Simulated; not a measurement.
# ErSi2: a trial structure relaxed, part 2 of 2

Aim: relax a trial structure of ErSi2 and see where it ends.

DFT PBE, scalar-relativistic, plane waves, PAW; 4f electrons in the core of a trivalent norm-conserving potential. Earlier steps stand in the parts before.

**4. Relaxation on the finer mesh**

The end of the coarse run is made exact in the group found at a tolerance of 0.06 Å and reduced to its primitive cell.

The input, input.yaml:

```yaml
crystal:
  lattice:
    - [4.045566891, 0.0, 0.0]
    - [-2.0227834455, 3.5035637003, 0.0]
    - [0.0, 0.0, 3.9636332513]
  atoms:
    - { symbol: Er, position: [0.0, 0.0, 0.0] }
    - { symbol: Si, position: [0.3333333333, 0.6666666667, 0.5] }
    - { symbol: Si, position: [0.6666666667, 0.3333333333, 0.5] }
basis:
  ecutwfc: 770
kpoints:
  mp_grid: { grid: [12, 12, 12] }
hamiltonian:
  xc: pbe
  pseudopotentials:
    kind: paw
    paw: { Er: "pseudopotentials/pbe/nc/lanthanide_3plus/Er.nc.paw" }
scf:
  occupations: { method: gaussian, width: 0.1 }
output:
  forces: true
  stress: true
  eigenvalues: true
  write_density: true
  write_potential: true
  elf: true
  volumetric_format: npy
relax:
  adjacent_minimum: "off"
  f_tol: 0.01
  max_steps: 80
  cell: { stress_tol: 0.05 }
```

Command:

```bash
$ dft run input.yaml --threads 1 --pin off --max-ram 2560MiB --backend cpu --events-out ev --progress --plain --runs-dir out
```

The log of the run:

```text
Warning: RAYON_NUM_THREADS=1 ignored (pool sized by the plan → 1); use --threads N
Er: read from a norm-conserving record beside PAW files; such a site has no one-centre terms, and under a hybrid no exact exchange with its core (scaled_semilocal), whatever hamiltonian.pseudopotentials.frozen_core_exchange says
Engine: dft, x86_64-unknown-linux-gnu
Pseudopotentials: kind: paw
Pseudopotential: Er, nc, valence charge 11, recommended cutoff 761.918815 eV (normal), <dir>
Pseudopotential: Si, paw, valence charge 4, recommended cutoff 420 eV (normal), Si.paw
Functional definition: PBE
  parameter kappa = 0.804
  parameter beta = 0.06672455060314922
  exchange = pbe_x(kappa = kappa, mu = beta*pi^2/3)
  correlation = pbe_c(beta = beta)
Crystal: 3 atoms, lattice volume = 56.180 Å³
Basis set: ecut = 770 eV, 2687 PW (Γ), exchange–correlation on 80×80×72 points (8 copies of the dense FFT grid, shifted against one another)
Bands: 14, of which v1, the nominal top of the filled ones, is band 10 counted from 1 (9 counted from 0)
Symmetry: 24 space group operations
Space group: P6/mmm (ITA 191), of the structure as read, at distance tolerance 3.8e-5 Å
k-points: 133 of 1728
Non-local potential: Er, projectors of the file, l = 0: 2, l = 1: 2, l = 2: 2, l = 3: 1
Non-local potential: Si, projectors of the file, l = 0: 2, l = 1: 2, l = 2: 2
PAW form: soft (Blöchl's): semilocal exchange-correlation on the pseudo side does not see the compensation charge
PAW one-centre angular grid: Si, 110 points (default); XC on 64 Gauss nodes
Initial density: superposition of atomic densities (chi_scale 0.1, normalization cell, long waves kept (reshape's long-wave potential 0.00 eV rms))
Initial wavefunctions: pseudopotential atomic-orbital guess
Functional: x = pbe(κ = 0.804, μ = 0.2195149727645171), c = pbe(β = 0.06672455060314922)
SCF iter   1: F=—  HF=-2501.494096 eV  |F-HF|=—  |Δ(HF+E_count)|=         —  Δρ=2.25e-2  dr2=2.39e-1  ethr=3.10e-3  ⟨swp⟩=5.2  Hψ=10937  notcnv=0
preconditioner: auto → none  [metal: Δε(μ)=0.003 eV  Ē_g=7.616 eV  σ=0.100 eV  W_gap=0.02  n_scr=8 (ndim 8)  ℏωp=16.4 eV  f_vac=0.000  D(μ)=1.67/eV (n_scr^D=8)  sad-step TF]
SCF iter   2: F=—  HF=-2501.462641 eV  |F-HF|=—  |Δ(HF+E_count)|=   3.15e-2  Δρ=1.42e-2  dr2=9.78e-2  ethr=1.26e-3  ⟨swp⟩=1.2  Hψ=2952  notcnv=0  defer=1
SCF iter   3: F=—  HF=-2501.444870 eV  |F-HF|=—  |Δ(HF+E_count)|=   1.78e-2  Δρ=6.61e-4  dr2=2.30e-4  ethr=5.15e-4  ⟨swp⟩=2.3  Hψ=3104  notcnv=0  defer=4
SCF iter   4: F=—  HF=-2501.444735 eV  |F-HF|=—  |Δ(HF+E_count)|=   1.36e-4  Δρ=1.83e-4  dr2=3.81e-5  ethr=1.21e-6  ⟨swp⟩=2.0  Hψ=3119  notcnv=0  defer=4
SCF iter   5: F=—  HF=-2501.444724 eV  |F-HF|=—  |Δ(HF+E_count)|=   1.08e-5  Δρ=4.19e-5  dr2=1.85e-6  ethr=2.01e-7  ⟨swp⟩=2.3  Hψ=2780  notcnv=0  defer=16
SCF iter   6: F=—  HF=-2501.444724 eV  |F-HF|=—  |Δ(HF+E_count)|=   1.59e-7  Δρ=1.70e-5  dr2=3.95e-7  ethr=5.26e-10  ⟨swp⟩=12.7  Hψ=16207  notcnv=0
SCF iter   7: F=-2501.444724 eV  HF=-2501.444724 eV  |F-HF|=1.33e-8  |Δ(HF+E_count)|=   1.18e-7  Δρ=4.67e-6  dr2=1.94e-8  ethr=5.26e-10  ⟨swp⟩=8.9  Hψ=11266  notcnv=0
SCF 1 converged in 7 iterations: F = -2501.444724 eV  dr2 = 1.94e-8
relax step   1: F+E_penalty+E_count = -2501.44472357 eV  Δ(F+E_penalty+E_count) = +0.000e0 eV  max|allowed force component| = 7.401e-17 eV/Å  Δτ_max = 0.0000 Å  P = +0.303 GPa  Ω = 56.180 Å³  (7 SCF iters, dr2 threshold 1.00e-7 eV, accepted)
Crystal: 3 atoms, lattice volume = 55.310 Å³
Basis set: ecut = 770 eV, 2663 PW (Γ), exchange–correlation on 80×80×72 points (8 copies of the dense FFT grid, shifted against one another)
Initial density: handed on by an earlier stage of this run
Initial wavefunctions: those handed on with the density
iter 1 solved again at ethr=1.17e-5 eV; its pass at ethr=3.10e-3 eV (dr2=2.23e-3 eV) is discarded
SCF iter   1: F=—  HF=-2501.454119 eV  |F-HF|=—  |Δ(HF+E_count)|=         —  Δρ=1.65e-3  dr2=2.33e-3  ethr=1.17e-5  ⟨swp⟩=1.8  Hψ=14741  notcnv=0
preconditioner: auto → none  [metal: Δε(μ)=0.005 eV  Ē_g=7.555 eV  σ=0.100 eV  W_gap=0.03  n_scr=8 (ndim 8)  ℏωp=16.6 eV  f_vac=0.000  D(μ)=1.96/eV (n_scr^D=20)]
SCF iter   2: F=—  HF=-2501.453439 eV  |F-HF|=—  |Δ(HF+E_count)|=   6.80e-4  Δρ=5.47e-4  dr2=1.45e-4  ethr=1.17e-5  ⟨swp⟩=2.0  Hψ=2566  notcnv=0
SCF iter   3: F=—  HF=-2501.453424 eV  |F-HF|=—  |Δ(HF+E_count)|=   1.45e-5  Δρ=2.56e-4  dr2=2.33e-5  ethr=7.61e-7  ⟨swp⟩=2.8  Hψ=2986  notcnv=0
SCF iter   4: F=—  HF=-2501.453427 eV  |F-HF|=—  |Δ(HF+E_count)|=   2.97e-6  Δρ=7.26e-5  dr2=1.63e-6  ethr=1.23e-7  ⟨swp⟩=2.4  Hψ=2476  notcnv=0
SCF iter   5: F=-2501.453428 eV  HF=-2501.453428 eV  |F-HF|=4.54e-9  |Δ(HF+E_count)|=   6.45e-7  Δρ=6.77e-6  dr2=1.88e-8  ethr=1.58e-9  ⟨swp⟩=10.7  Hψ=14612  notcnv=0
SCF 2 converged in 5 iterations: F = -2501.453428 eV  dr2 = 1.88e-8
relax step   2: F+E_penalty+E_count = -2501.45342803 eV  Δ(F+E_penalty+E_count) = -8.704e-3 eV  max|allowed force component| = 3.084e-16 eV/Å  Δτ_max = 0.0000 Å  P = +1.409 GPa  Ω = 55.310 Å³  energy of the carried Pulay correction = +2.412e-5 eV  (5 SCF iters, dr2 threshold 3.00e-7 eV, accepted)
Crystal: 3 atoms, lattice volume = 56.012 Å³
Basis set: ecut = 770 eV, 2717 PW (Γ), exchange–correlation on 80×80×72 points (8 copies of the dense FFT grid, shifted against one another)
iter 1 solved again at ethr=1.63e-6 eV; its pass at ethr=3.10e-3 eV (dr2=3.10e-4 eV) is discarded
SCF iter   1: F=—  HF=-2501.457096 eV  |F-HF|=—  |Δ(HF+E_count)|=         —  Δρ=5.35e-4  dr2=1.99e-4  ethr=1.63e-6  ⟨swp⟩=2.0  Hψ=13104  notcnv=0
preconditioner: auto → none  [metal: Δε(μ)=0.019 eV  Ē_g=7.507 eV  σ=0.100 eV  W_gap=0.11  n_scr=8 (ndim 8)  ℏωp=16.5 eV  f_vac=0.000  D(μ)=1.91/eV (n_scr^D=20)]
SCF iter   2: F=—  HF=-2501.457023 eV  |F-HF|=—  |Δ(HF+E_count)|=   7.28e-5  Δρ=2.11e-4  dr2=1.86e-5  ethr=1.04e-6  ⟨swp⟩=2.4  Hψ=2633  notcnv=0
SCF iter   3: F=—  HF=-2501.457015 eV  |F-HF|=—  |Δ(HF+E_count)|=   7.55e-6  Δρ=7.03e-5  dr2=3.16e-6  ethr=9.79e-8  ⟨swp⟩=2.0  Hψ=2573  notcnv=0
SCF iter   4: F=-2501.457014 eV  HF=-2501.457014 eV  |F-HF|=5.08e-8  |Δ(HF+E_count)|=   1.16e-6  Δρ=1.43e-5  dr2=9.46e-8  ethr=1.58e-9  ⟨swp⟩=8.6  Hψ=14659  notcnv=0
SCF 3 converged in 4 iterations: F = -2501.457014 eV  dr2 = 9.46e-8
relax step   3: F+E_penalty+E_count = -2501.45701420 eV  Δ(F+E_penalty+E_count) = -3.586e-3 eV  max|allowed force component| = 7.648e-16 eV/Å  Δτ_max = 0.0000 Å  P = +0.271 GPa  Ω = 56.012 Å³  energy of the carried Pulay correction = +5.622e-6 eV  (4 SCF iters, dr2 threshold 3.00e-7 eV, accepted)
Crystal: 3 atoms, lattice volume = 56.170 Å³
iter 1 solved again at ethr=7.16e-8 eV; its pass at ethr=3.10e-3 eV (dr2=1.36e-5 eV) is discarded
SCF iter   1: F=—  HF=-2501.457181 eV  |F-HF|=—  |Δ(HF+E_count)|=         —  Δρ=1.58e-4  dr2=1.06e-5  ethr=7.16e-8  ⟨swp⟩=3.1  Hψ=14334  notcnv=0
preconditioner: auto → none  [metal: Δε(μ)=0.017 eV  Ē_g=7.489 eV  σ=0.100 eV  W_gap=0.10  n_scr=8 (ndim 8)  ℏωp=16.4 eV  f_vac=0.000  D(μ)=1.91/eV (n_scr^D=20)]
SCF iter   2: F=—  HF=-2501.457180 eV  |F-HF|=—  |Δ(HF+E_count)|=   1.68e-6  Δρ=7.30e-5  dr2=2.02e-6  ethr=5.56e-8  ⟨swp⟩=1.0  Hψ=1868  notcnv=0
SCF iter   3: F=-2501.457179 eV  HF=-2501.457179 eV  |F-HF|=2.49e-8  |Δ(HF+E_count)|=   6.46e-7  Δρ=6.50e-6  dr2=3.93e-8  ethr=1.47e-9  ⟨swp⟩=7.4  Hψ=12708  notcnv=0
SCF 4 converged in 3 iterations: F = -2501.457179 eV  dr2 = 3.93e-8
relax step   4: F+E_penalty+E_count = -2501.45717894 eV  Δ(F+E_penalty+E_count) = -1.647e-4 eV  max|allowed force component| = 6.045e-16 eV/Å  Δτ_max = 0.0000 Å  P = +0.004 GPa  Ω = 56.170 Å³  energy of the carried Pulay correction = +1.552e-6 eV  (3 SCF iters, dr2 threshold 2.79e-7 eV, accepted)
Initial wavefunctions: pseudopotential atomic-orbital guess (no wavefunctions were taken with the density)
iter 1 solved again at ethr=4.79e-8 eV; its pass at ethr=3.10e-3 eV (dr2=9.11e-6 eV) is discarded
SCF iter   1: F=—  HF=-2501.457188 eV  |F-HF|=—  |Δ(HF+E_count)|=         —  Δρ=1.34e-5  dr2=4.27e-8  ethr=4.79e-8  ⟨swp⟩=3.1  Hψ=16978  notcnv=0
SCF iter   2: F=—  HF=-2501.457191 eV  |F-HF|=—  |Δ(HF+E_count)|=   2.97e-6  Δρ=6.49e-6  dr2=4.47e-9  ethr=2.25e-10  ⟨swp⟩=2.2  Hψ=2755  notcnv=0
SCF iter   3: F=—  HF=-2501.457191 eV  |F-HF|=—  |Δ(HF+E_count)|=   7.54e-9  Δρ=3.35e-6  dr2=8.44e-10  ethr=2.35e-11  ⟨swp⟩=2.5  Hψ=2735  notcnv=0
SCF iter   4: F=-2501.457191 eV  HF=-2501.457191 eV  |F-HF|=1.55e-11  |Δ(HF+E_count)|=   3.07e-9  Δρ=2.25e-7  dr2=7.57e-12  ethr=1.00e-12  ⟨swp⟩=5.2  Hψ=10462  notcnv=0
SCF 5 converged in 4 iterations: F = -2501.457191 eV  dr2 = 7.57e-12
relax step   5: F+E_penalty+E_count = -2501.45719142 eV  Δ(F+E_penalty+E_count) = -1.248e-5 eV  max|allowed force component| = 5.058e-16 eV/Å  Δτ_max = 0.0000 Å  P = +0.005 GPa  Ω = 56.170 Å³  stress off target by 1.28e-2 GPa  SCF on the basis re-selected at this cell (its energy is not comparable with the rows above)  (4 SCF iters)
basis re-selected at this cell: Δ(F+E_penalty+E_count) = -1.248e-5 eV, ΔP = +0.001 GPa vs the last step (what re-selecting the basis moved, of the pressure what is left beyond the Pulay correction that the steps carried, after the strain that the cell walked since its last selection, with what the two solves' SCF thresholds leave and, on support functions, any second-order correction that the steps lacked; it is no measure of the basis error at this ecutwfc). This SCF's stress stands 1.28e-2 GPa from its target on what of the cell is left free (relax.cell.stress_tol is 5.00e-2 GPa) and its largest allowed force component is 5.06e-16 eV/Å (relax.f_tol is 1.00e-2 eV/Å): within both
SCF converged after 4 iterations
Free energy (F): -2501.457191 eV
Harris-Foulkes:  -2501.457191 eV  (|F-HF|=1.55e-11)
Internal energy: -2501.447617 eV  (E = F + TS)
E sigma→0 (E₀):  -2501.452404 eV
Entropy (-TS):   -0.009574 eV (-3.191 meV/atom)
Fermi energy:    11.206839 eV
--- Per-component energies (eV) ---
  E_band       = -92.342910
  E_kinetic    = 388.046546
  E_local      = -593.158331  (includes V_loc(G=0)·N_el)
  E_nonlocal   = 45.337472
  E_hartree    = 188.438206
  E_xc         = -426.528306
  E_vxc        = -304.654871  (∫ρ·V_xc dr)
  E_paw        = -1025.388490  (= ΣΔE_a)
  E_vpaw       = -4.790168  (= ΣTr[D̂ρ^β])
  E_aug_tail   = 0.000001  (compensation charges beyond the density's cutoff)
  E_ewald      = -1078.194716
  E_smearing   = -0.009574  (= −TS)
  E_closure    = 0.000000  (closes the sum)
  Σ components = -2501.457191   (vs F -2501.457191, Δ=0.00e0)
--- Forces (eV/Å), atoms counted from 1 ---
  atom   1  Er    -0.00000000    -0.00000000     0.00000000
  atom   2  Si    -0.00000000     0.00000000    -0.00000000
  atom   3  Si     0.00000000    -0.00000000     0.00000000
  max |Σ_I F_I| component: 7.40e-17 eV/Å
--- Stress (GPa, compression-positive) ---
        0.012829       0.000000      -0.000000
        0.000000       0.012829       0.000000
       -0.000000       0.000000      -0.011434
  P = ⅓ Tr σ = 0.0047 GPa (0.047 kbar)
--- Band table (eV; the first three rows and the last of 133) ---
  k-point 0: bands = ["-39.7273", "-13.5565", "-13.5565", "-13.5289", "-1.0476", "7.6826", "7.6826", "9.2556", "9.8352", "9.8516", "12.2302", "12.2302", "14.0605", "14.0605"]
  k-point 1: bands = ["-39.7270", "-13.5554", "-13.5554", "-13.5405", "-0.9841", "7.7313", "7.7313", "8.4606", "9.9037", "10.5631", "11.8760", "11.8760", "14.5410", "14.5410"]
  k-point 2: bands = ["-39.7263", "-13.5719", "-13.5525", "-13.5525", "-0.8024", "7.4287", "7.8737", "7.8737", "10.0563", "11.2693", "11.2693", "11.4659", "14.2372", "14.2372"]
  k-point 132: bands = ["-39.7193", "-13.6543", "-13.6212", "-13.6212", "2.2986", "2.2986", "6.2795", "8.0909", "8.0909", "11.9828", "13.7736", "13.7736", "15.5416", "15.8131"]
--- Relaxed structure (4 steps of the walk, 4 accepted, 1 SCFs on fresh bases) ---
  F+E_penalty+E_count = -2501.45719142 eV   max|allowed force component| = 5.058e-16 eV/Å   (the final SCF, on the basis selected at the relaxed cell)
  cell:  # Å, volume = 56.1702 Å³
    - [4.090241167045456, -4.339945762915847e-33, -1.6952913136390027e-34]
    - [-2.045120583522728, 3.5422527582662755, 1.4349117945900888e-34]
    - [-1.6609570926494452e-34, 6.643828370597779e-35, 3.87683373587435]
  atoms:
    - { symbol: Er, position: [3.2272119932097927e-34, 1.5880395200550158e-34, -1.0295115178936058e-84] }
    - { symbol: Si, position: [0.3333333333333333, 0.6666666666666666, 0.49999999999999994] }
    - { symbol: Si, position: [0.6666666666666666, 0.3333333333333333, 0.49999999999999994] }
```

Run time: 3 min. Hardware: 1 thread of Intel Xeon at 2.50GHz (Skylake/Cascade Lake), shared host; peak memory 0.55 GiB.

Relaxation path:

```
step  E - E(step 1) (eV/cell)  largest force component (eV/Å)  pressure (GPa)  volume (Å³)
   1                   0.0000                          0.0000            0.30        56.18
   2                  -0.0087                          0.0000            1.41        55.31
   3                  -0.0123                          0.0000            0.27        56.01
   4                  -0.0125                          0.0000            0.00        56.17
   5                  -0.0125                          0.0000            0.00        56.17
```

Step 1 is the start. Step 5 repeats the geometry before it on a plane-wave basis chosen anew for that cell, so its energy need not be comparable with the rows above.

|  | before | after | change |
| --- | --- | --- | --- |
| a (Å) | 4.046 | 4.090 | +1.1 % |
| b (Å) | 4.046 | 4.090 | +1.1 % |
| c (Å) | 3.964 | 3.877 | -2.2 % |
| volume (Å³/atom) | 18.73 | 18.72 | 0.0 % |
| shortest distance (Å) | 2.336 | 2.362 | +1.1 % |
| space group (0.01 Å) | P6/mmm | P6/mmm | same |

Forces and stress were held to the start's 24 operations: a distortion of lower symmetry was not tested.

Density in a lattice plane of the grid's cell (edges 4.09 and 4.09 Å, at 0.500 of the third edge), which holds Si.

Ten even steps from ' ' (0.06 e/Å³) to '@' (0.48 e/Å³):
```
  ......::--==++**%%@@@@@@@@%%**++--::::......  
......::--==++**%%@@@@@@@@%%##**==--::::........
....::--==++**##%%%%%%%%%%%%##**==--::::........
::::--==++**####**++++**######**==--::::::....::
--====**####**==::::::==**####**====--::::::::::
==++**####**--..    ::==**####**++====--------==
**##%%%%##++::    ..--**%%%%##****++++++++++++++
%%%%@@@@##==::....--**%%@@@@%%######******######
@@@@@@@@##++==--==**%%@@@@@@@@%%%%########%%%%@@
@@@@@@@@%%******##%%@@@@@@@@@@%%##******%%@@@@@@
@@@@%%%%########%%%%@@@@@@@@%%**==--==++##@@@@@@
%%######******######%%@@@@%%**--....::==##@@@@%%
**++++++++++++++****##%%%%**--..    ::++##%%%%##
====--------====++**####**==::    ..--**####**++
--::::::::::--====**####**==::::::==**####**====
::::....::::::--==**######**++++**####**++==--::
..........::::--==**##%%%%%%%%%%%%##**++==--::..
..........::::--==**##%%@@@@@@@@%%**++==--::....
    ......::::--++**%%@@@@@@@@%%**++==--::......
    ......::--==++##%%@@@@@@%%##++==--::......  
```
Columns run along the first of these edges and rows up along the second, over one cell in 24 and 20 even steps from the bottom left corner. Atoms in the plane (fractional): Si at (0.33, 0.67), Si at (0.67, 0.33).

ELF in the same plane.

Ten even steps from ' ' (0.24) to '@' (0.78):
```
      ..::==++**%%@@@@@@@@@@%%##**++--::..      
  ....::==++**##%%%%%%@@%%%%%%##**==--::..      
..::--==++**####**********######**==--::........
::--==++****++==::::::::--++**##**++----::::::::
==++**##**++::          ::++####**++==----------
**######**--  ..--::  ..--**####****++++++++++++
##%%%%##++::  ::==::..--**%%%%%%####**********##
@@@@@@##==..  ......--**%%@@@@%%%%##########%%%%
@@@@@@##==::    ..==**%%@@@@@@@@%%**++++**%%%%@@
@@@@@@##++--::--++##@@@@@@@@@@##++--::--++##@@@@
@@@@%%%%**++++**%%@@@@@@@@%%**==..    ::==##@@@@
@@%%%%##########%%%%@@@@%%**--......  ..==##@@@@
####**********####%%%%%%**--..::==::  ::++##%%%%
**++++++++++++****####**--..  ::--..  --**######
==----------==++**####++::          ::++**##**++
::::::::::----++**##**++--::::::::==++****++==--
..........::--==**######**********####**++==--::
        ..::--==**##%%%%%%@@%%%%%%##**++==::....
        ..::--++**##%%@@@@@@@@@@%%**++==::..    
      ....--==++##%%@@@@@@@@@@%%##++==--....    
```
Columns run along the first of these edges and rows up along the second, over one cell in 24 and 20 even steps from the bottom left corner. Atoms in the plane (fractional): Si at (0.33, 0.67), Si at (0.67, 0.33).

Both are smooth fields of the valence electrons: close to the nuclei they are not physical.

Outside the cores ELF peaks at 0.81 beside Si, off the lines to its neighbours, 1.0 Å from Si; 0.78 on the Si–Si line, 1.2 Å from Si.

**5. Changing settings: basis.precision f64, eigensolver.kind davidson, ecutwfc left out**

The input, input.yaml:

```yaml
crystal:
  lattice:
    - [4.090241167, 0.0, 0.0]
    - [-2.0451205835, 3.5422527583, 0.0]
    - [0.0, 0.0, 3.8768337359]
  atoms:
    - { symbol: Er, position: [0.0, 0.0, 0.0] }
    - { symbol: Si, position: [0.3333333333, 0.6666666667, 0.5] }
    - { symbol: Si, position: [0.6666666667, 0.3333333333, 0.5] }
basis:
  precision: f64
kpoints:
  mp_grid: { grid: [12, 12, 12] }
hamiltonian:
  xc: pbe
  pseudopotentials:
    kind: paw
    paw: { Er: "pseudopotentials/pbe/nc/lanthanide_3plus/Er.nc.paw" }
scf:
  occupations: { method: gaussian, width: 0.1 }
  eigensolver: { kind: davidson }
output:
  forces: true
  eigenvalues: true
  stress: true
```

Command:

```bash
$ dft run input.yaml --threads 1 --pin off --max-ram 2560MiB --backend cpu --events-out ev --progress --plain --runs-dir out
```

The log of the run (excerpt; [...] marks lines left out):

```text
Warning: RAYON_NUM_THREADS=1 ignored (pool sized by the plan → 1); use --threads N
Er: read from a norm-conserving record beside PAW files; such a site has no one-centre terms, and under a hybrid no exact exchange with its core (scaled_semilocal), whatever hamiltonian.pseudopotentials.frozen_core_exchange says
[...]
[... 4 set-up lines as earlier in the session ...]
[...]
Crystal: 3 atoms, lattice volume = 56.170 Å³
Basis set: ecut = 761.918815 eV, 2663 PW (Γ), exchange–correlation on 80×80×72 points (8 copies of the dense FFT grid, shifted against one another)
Bands: 14, of which v1, the nominal top of the filled ones, is band 10 counted from 1 (9 counted from 0)
[... 1 set-up line as earlier in the session ...]
[...]
SCF converged after 7 iterations
Free energy (F): -2501.457163 eV
[...]
E sigma→0 (E₀):  -2501.452376 eV
Entropy (-TS):   -0.009574 eV (-3.191 meV/atom)
Fermi energy:    11.206836 eV
[...]
--- Forces (eV/Å), atoms counted from 1 ---
  atom   1  Er     0.00000000    -0.00000000     0.00000000
  atom   2  Si     0.00000000    -0.00000000     0.00000000
  atom   3  Si     0.00000000     0.00000000     0.00000000
[...]
--- Stress (GPa, compression-positive) ---
        0.012973      -0.000000      -0.000000
        0.000000       0.012973      -0.000000
       -0.000000      -0.000000      -0.011307
  P = ⅓ Tr σ = 0.0049 GPa (0.049 kbar)
--- Band table (eV; the first three rows and the last of 133) ---
  k-point 0: bands = ["-39.7272", "-13.5564", "-13.5564", "-13.5289", "-1.0476", "7.6826", "7.6826", "9.2556", "9.8352", "9.8516", "12.2302", "12.2302", "14.0605", "14.0605"]
[...]
```

Wall time 40 s (1 thread of Intel Xeon at 2.50GHz (Skylake/Cascade Lake), shared host); peak memory 0.45 GiB.

| run | ending | energy change | pressure (GPa) | gap (eV) | force (eV/Å) | cycles | time |
| --- | --- | --- | --- | --- | --- | --- | --- |
| step 4 | converged | 0 | 0.0 | 0.00 | 0.00 | - | 3 min |
| variant | converged | 0.0 meV/atom | 0.0 | 0.00 | 0.00 | 7 | 40 s |

Changing the arithmetic precision, solver and cutoff leaves the energy as it was (0.0 meV/atom).

**6. What came out**

What follows sums up all 2 parts. Changes of volume or cell count from the first structure of part 1.

| quantity | value |
| --- | --- |
| symmetry at the end (tolerance 0.05 Å) | space group P6/mmm (No. 191) |
| conventional cell | a = 4.090 Å, b = 4.090 Å, c = 3.877 Å, α = 90.00°, β = 90.00°, γ = 120.00° |
| volume | 18.72 Å³/atom |
| energy over the elements | -0.48 eV/atom |
| gap on the mesh | none (metal) |

In words: The space group P6/mmm (No. 191) is kept, and the volume per atom grows by 18.7 % from the first guess. A negative formation energy is needed for stability but isn't enough; other structures and compounds were not set against it here. No finished test with a distortion of lower symmetry is shown, so the end may be a saddle point. The runs treat Er without spin-orbit coupling. The lanthanide's 4f electrons sit in the core of its potential, so it is trivalent by construction and shows no f bands or moments.

